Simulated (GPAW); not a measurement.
# MnRu (P-6m2) in GPAW: equation of state with LDA

Aim: the equation of state of MnRu with LDA.

All numbers are computed with GPAW 26.7.0; they aren't measurements. Logs are shortened: lines on timing, memory, paths and dates and some standing lists are left out, and cuts for length are marked. The log counts tension as positive stress, the text compression.

### 1 Starting point

It takes space group P-6m2 (No. 187, hexagonal). Conventional cell: a = 2.625 Å, b = 2.625 Å, c = 4.066 Å, α = 90.00°, β = 90.00°, γ = 120.00°. Ru (site symmetry -6m2) is surrounded by 6 Mn at 2.54 Å and 6 Ru at 2.63 Å. Around Mn (site symmetry -6m2) lie 6 Ru at 2.54 Å and 6 Mn at 2.63 Å.

The cell comes from a database or a generator and needn't be the stable form of this composition.

### 2 Equation of state, LDA, collinear spin, ferromagnetic start

Input file run.py:

```python
from ase.eos import EquationOfState
from ase.io import Trajectory, read
from ase.units import GPa
from gpaw import GPAW, PW, setup_paths

setup_paths.insert(0, '.')

atoms = read('MnRu.cif')
atoms.set_initial_magnetic_moments([1.0, 4.0])

traj = Trajectory('eos.traj', 'w')
volumes, energies = [], []
for x in [0.94, 0.96, 0.98, 1.0, 1.02, 1.04, 1.06]:
    a = atoms.copy()
    a.set_cell(atoms.cell * x**(1 / 3), scale_atoms=True)
    calc = GPAW(mode=PW(600),
                xc='LDA',
                kpts={'size': (7, 7, 4), 'gamma': True},
                occupations={'name': 'fermi-dirac', 'width': 0.05},
                nbands=29,
                convergence={'density': 1e-05, 'energy': 1e-05},
                maxiter=150,
                txt=f'eos-{x:.2f}.txt')
    a.calc = calc
    energies.append(a.get_potential_energy(force_consistent=True))
    volumes.append(a.get_volume())
    p = -a.get_stress()[:3].mean() / GPa
    calc.write(f'eos-{x:.2f}.gpw')
    traj.write(a)
    print(f'{x:.2f} {volumes[-1]:10.4f} A^3 {energies[-1]:14.6f} eV {p:9.3f} GPa', flush=True)

v0, e0, B = EquationOfState(volumes, energies, eos='birchmurnaghan').fit()
print(f'V0 = {v0:.4f} A^3, E0 = {e0:.6f} eV, B0 = {B / GPa:.2f} GPa')
```

Input file MnRu.cif:

```cif
data_MnRu
_cell_length_a 2.62521914
_cell_length_b 2.62521914
_cell_length_c 4.06550715
_cell_angle_alpha 90.00000000
_cell_angle_beta 90.00000000
_cell_angle_gamma 120.00000000
_space_group_name_H-M_alt 'P1'
_space_group_name_Hall 'P 1'
_space_group_IT_number 1
loop_
_space_group_symop_operation_xyz
'x,y,z'
loop_
_atom_site_label
_atom_site_type_symbol
_atom_site_symmetry_multiplicity
_atom_site_Wyckoff_symbol
_atom_site_fract_x
_atom_site_fract_y
_atom_site_fract_z
_atom_site_occupancy
Ru1 Ru 1 a 0.3333333333 0.6666666667 0.0000000000 1
Mn1 Mn 1 a 0.6666666667 0.3333333333 0.5000000000 1
```

Potentials or basis: PAW data sets generated in the run's folder for this functional, pw.

Launch:

```bash
$ gpaw-setup -f LDA Mn Ru
$ OMP_NUM_THREADS=1 python run.py
```

The log of the run:

```text
__  _  _
 | _ |_)|_||  |
 |__||  | ||/\| - 26.7.0

Input parameters:
  mode=PW(ecut=600.0),
  convergence={'density': 1e-05, 'energy': 1e-05},
  kpts=MonkhorstPack(size=(7, 7, 4), gamma=True),
  maxiter=150,
  nbands=29,
  occupations=Occupations(name='fermi-dirac', width=0.05),
  xc=XC(name='LDA')

Diagonalizing LCAO Hamiltonian
Converting LCAO to pw mode

          Mn

        Ru

Atoms  # Å, Bohr magnetons
|   | symbol |         x |        y |        z |    initial magnetic moments |
|---|--------|-----------|----------|----------|-----------------------------|
| 0 |     Ru | -0.000000 | 1.484730 | 0.000000 | ( 0.0000,  0.0000,  1.0000) |
| 1 |     Mn |  1.285814 | 0.742365 | 1.991257 | ( 0.0000,  0.0000,  4.0000) |

Unit cell  # Å
| periodic |         x |        y |        z |  lengths |     angles |
|----------|-----------|----------|----------|----------|------------|
|      yes |  2.571628 | 0.000000 | 0.000000 | 2.571628 |  90.000000 |
|      yes | -1.285814 | 2.227095 | 0.000000 | 2.571628 |  90.000000 |
|      yes |  0.000000 | 0.000000 | 3.982514 | 3.982514 | 120.000000 |

Number of symmetries: 12
Symmetry operations  # r_c * U_cc + t_c -> r_c
|    | kind |            matrix            |
|----|------|------------------------------|
|  0 |  σ   |  1, 1, 0,  0,-1, 0,  0, 0, 1 |
|  1 |  C2  |  1, 1, 0,  0,-1, 0,  0, 0,-1 |
|  2 |  E   |  1, 0, 0,  0, 1, 0,  0, 0, 1 |
|  3 |  σ   |  1, 0, 0,  0, 1, 0,  0, 0,-1 |
|  4 |  C3  |  0, 1, 0, -1,-1, 0,  0, 0, 1 |
|  5 |  S3  |  0, 1, 0, -1,-1, 0,  0, 0,-1 |
|  6 |  σ   |  0,-1, 0, -1, 0, 0,  0, 0, 1 |
|  7 |  C2  |  0,-1, 0, -1, 0, 0,  0, 0,-1 |
|  8 |  σ   | -1, 0, 0,  1, 1, 0,  0, 0, 1 |
|  9 |  C2  | -1, 0, 0,  1, 1, 0,  0, 0,-1 |
| 10 |  C3  | -1,-1, 0,  1, 0, 0,  0, 0, 1 |
| 11 |  S3  | -1,-1, 0,  1, 0, 0,  0, 0,-1 |

BZ-sampling:
  Number of BZ points: 196
  Number of IBZ points: 24

  Monkhorst-Pack size: [7, 7, 4]
  Monkhorst-Pack shift: [0.0, 0.0, 0.125]

K-points  # in reciprocal-cell coordinates
|     |                                coordinates |     weight |
|-----|--------------------------------------------|------------|
|   0 | (  0.00000000,   0.00000000,   0.00000000) | 0.00510204 |
|   1 | (  0.00000000,   0.00000000,   0.25000000) | 0.01020408 |
|   2 | (  0.00000000,   0.00000000,   0.50000000) | 0.00510204 |
|   3 | (  0.14285714,   0.00000000,   0.00000000) | 0.03061224 |
|   4 | (  0.14285714,   0.00000000,   0.25000000) | 0.06122449 |
|   5 | (  0.14285714,   0.00000000,   0.50000000) | 0.03061224 |
|   6 | (  0.28571429,  -0.14285714,   0.00000000) | 0.03061224 |
|   7 | (  0.28571429,  -0.14285714,   0.25000000) | 0.06122449 |
|   8 | (  0.28571429,  -0.14285714,   0.50000000) | 0.03061224 |
|   9 | (  0.28571429,   0.00000000,   0.00000000) | 0.03061224 |
| ... |                                            |            |
|  23 | (  0.42857143,   0.42857143,   0.50000000) | 0.03061224 |

Plane wave coefficients: 776
Cutoff: 600.0 eV

Spin-components: 2 (collinear spins)
Bands:           29
Projectors:      12
Spin-degeneracy: 1
Datatype:        complex128

Parallelization:
  kpt:    1
  domain: 1
  band:   1

Density:
  Valence electrons: 31.0
  Components: 2
  Grid points: [15 15 24]
  Charge: 0.0  # |e|

Potential:
  Grid points: [15 15 24]

species:
  Ru:
    name:    Ruthenium
    Z:       44.0
    valence: 16
    core:    28
    charge:  0.0  # [|e|]
    compensation charges:
      type: gauss
      rc: 0.39  # [Å]
      lmax: 2
    cutoffs:
      filter: 2.16  # [Å]
      core: 1.30  # [Å]
    projectors
    | kind |    occ | energy [eV] | rcut [Å] |
    |------|--------|-------------|----------|
    |   4s |  2.000 |     -76.385 |    1.281 |
    |   5s |  1.000 |      -4.507 |    1.281 |
    |   4p |  6.000 |     -46.536 |    1.286 |
    |   5p |  0.000 |      -1.033 |    1.286 |
    |   4d |  7.000 |      -5.402 |    1.254 |
    |    d |        |      21.810 |    1.254 |

    Using partial waves for Ru as LCAO basis

  Mn:
    name:    Manganese
    Z:       25.0
    valence: 15
    core:    10
    charge:  0.0  # [|e|]
    compensation charges:
      type: gauss
      rc: 0.38  # [Å]
      lmax: 2
    cutoffs:
      filter: 2.14  # [Å]
      core: 0.86  # [Å]
    projectors
    | kind |    occ | energy [eV] | rcut [Å] |
    |------|--------|-------------|----------|
    |   3s |  2.000 |     -85.387 |    1.275 |
    |   4s |  2.000 |      -5.282 |    1.275 |
    |   3p |  6.000 |     -54.493 |    1.281 |
    |   4p |  0.000 |      -1.471 |    1.281 |
    |   3d |  5.000 |      -7.009 |    1.138 |
    |    d |        |      20.203 |    1.138 |

    Using partial waves for Mn as LCAO basis

Reference energy: -154578.886929  # eV

eigensolver:
  PPCG
  Converge bands: occupied
  niter=2

density mixing:
  MSR1-Mixer
  Pratt-step length: 0.05
  Maximum mixing coefficient: 0.75
  Old densities: 10
  SVD Regularization: 0.005
  Good broyden scale: 1.0
  Trust region scale: 1.0
  Backstep threshold: 4.0
  History deletion threshold: 6.0
  Fourier metric: weight=20.0, sigma=0.015

occupation numbers:
  Fermi-Dirac:
    width: 0.0500  # eV

poisson solver:
  ecut: 4800.0  # eV

xc functional:
  name: None

convergence criteria:
- Maximum integral of absolute [dens]ity change: 1e-05 electrons / valence electron
- Maximum [total energy] change in last 3 cyles: 1e-05 eV / valence electron
- Maximum integral of absolute [eigenst]ate change: 4e-08 eV^2 / valence electron
maximum number of iterations: 150

SCF iterations
|iter     | |      energy | eigst |  dens |  magmom |
|---------|-|-------------|-------|-------|---------|
|iter:   1| |  -20.801344 | +0.09 |       |  +4.9999|
|iter:   2| |  -20.688405 | -2.94 | -0.94 |  +4.8765|
|iter:   3| |  -20.865990 | -3.10 | -1.01 |  +4.2322|
|iter:   4| |  -21.308356 | -3.01 | -1.07 |  +2.9730|
|iter:   5| |  -22.129571 | -2.77 | -1.13 |  +1.3911|
|iter:   6| |  -21.885610 | -2.68 | -1.13 |  -0.2036|
|iter:   7| |  -21.875935 | -3.19 | -1.38 |  -0.1177|
|iter:   8| |  -21.892879 | -4.11 | -1.77 |  +0.0396|
|iter:   9| |  -21.907293 | -3.91 | -1.93 |  -0.1642|
|iter:  10| |  -21.898578 | -4.40 | -1.93 |  +0.0447|
|iter:  11| |  -21.899712 | -5.05 | -2.40 |  -0.0346|
|iter:  12| |  -21.899767 | -5.90 | -2.90 |  +0.0141|
|iter:  13| |  -21.899785c| -7.15 | -3.36 |  -0.0025|
|iter:  14| |  -21.899785c| -7.77c| -3.79 |  -0.0001|
|iter:  15| |  -21.899785c| -8.00c| -4.57 |  +0.0000|
|iter:  16| |  -21.899785c| -8.94c| -5.31c|  -0.0000|

Converged in 16 steps
Energy contributions relative to reference atoms: (reference = -154578.886929)

Energy contributions:
  Kinetic:           5.267223
  Coulomb:          -7.345692
  Zero:             -0.114917
  External:          0.000000
  Xc:              -19.700003
  Entropy:          -0.012792
  Spinorbit:         0.000000
  ----------------------------
  Free energy:     -21.906181
  Extrapolated:    -21.899785

dipole moment: (-1.100017, 0.635096, -14.016604)  # |e|*Ang

Total magnetic moment: (0.000000, 0.000000, -0.000010)

Local magnetic moments
|        x |        y |         z |
|----------|----------|-----------|
| 0.000000 | 0.000000 | -0.000001 |  # Ru   0
| 0.000000 | 0.000000 | -0.000002 |  # Mn   1

Fermi level: 12.996
Eigenvalues  # (at kpt = [0.000, 0.000, 0.000])
| band index |      eig [eV] | occ [0-1] |      eig [eV] | occ [0-1] |
|------------|---------------|-----------|---------------|-----------|
|          0 |       -65.444 |     1.000 |       -65.444 |     1.000 |
|        ... |               |           |               |           |
|          9 |         6.874 |     1.000 |         6.874 |     1.000 |
|         10 |        10.427 |     1.000 |        10.427 |     1.000 |
|         11 |        10.427 |     1.000 |        10.427 |     1.000 |
|         12 |        11.623 |     1.000 |        11.623 |     1.000 |
|         13 |        12.122 |     1.000 |        12.122 |     1.000 |
|         14 |        12.122 |     1.000 |        12.122 |     1.000 |
[... 8 lines left out ...]
|         23 |        35.285 |     0.000 |        35.285 |     0.000 |
|         24 |        37.448 |     0.000 |        37.448 |     0.000 |
|        ... |               |           |               |           |
|         28 |        39.867 |     0.000 |        39.867 |     0.000 |

No gap
No difference between direct/indirect transitions

Stress tensor  # eV/Ang^3
|         x |         y |         z |
|-----------|-----------|-----------|
| -0.051542 |  0.000000 |  0.000000 |
|  0.000000 | -0.051542 |  0.000000 |
|  0.000000 |  0.000000 | -0.046219 |

# Writing to eos-0.94.gpw (mode='')
```

Wall time 4.5 min (1 thread of Arm Neoverse V1, shared host); peak memory 0.28 GiB.

Results:

| Property | Result |
| --- | --- |
| Equilibrium volume | 11.67 Å³/atom |
| Bulk modulus at fixed shape and positions | 343 GPa |
| Pressure derivative of the bulk modulus | 4.6 |

Energy against volume, from the lowest point:
```
volume (Å³/atom)  energy (meV/atom)
          11.404               6.53
          11.647               0.00
          11.890               4.40
          12.132              18.52
          12.375              41.32
          12.618              71.80
          12.860             109.18
```

Caveat: the k mesh is coarse (spacing up to 0.39 Å⁻¹), so the values aren't converged; the cell was scaled at fixed shape and fractional positions, which overstates the stiffness of a crystal with free parameters, most of all of layers and chains.
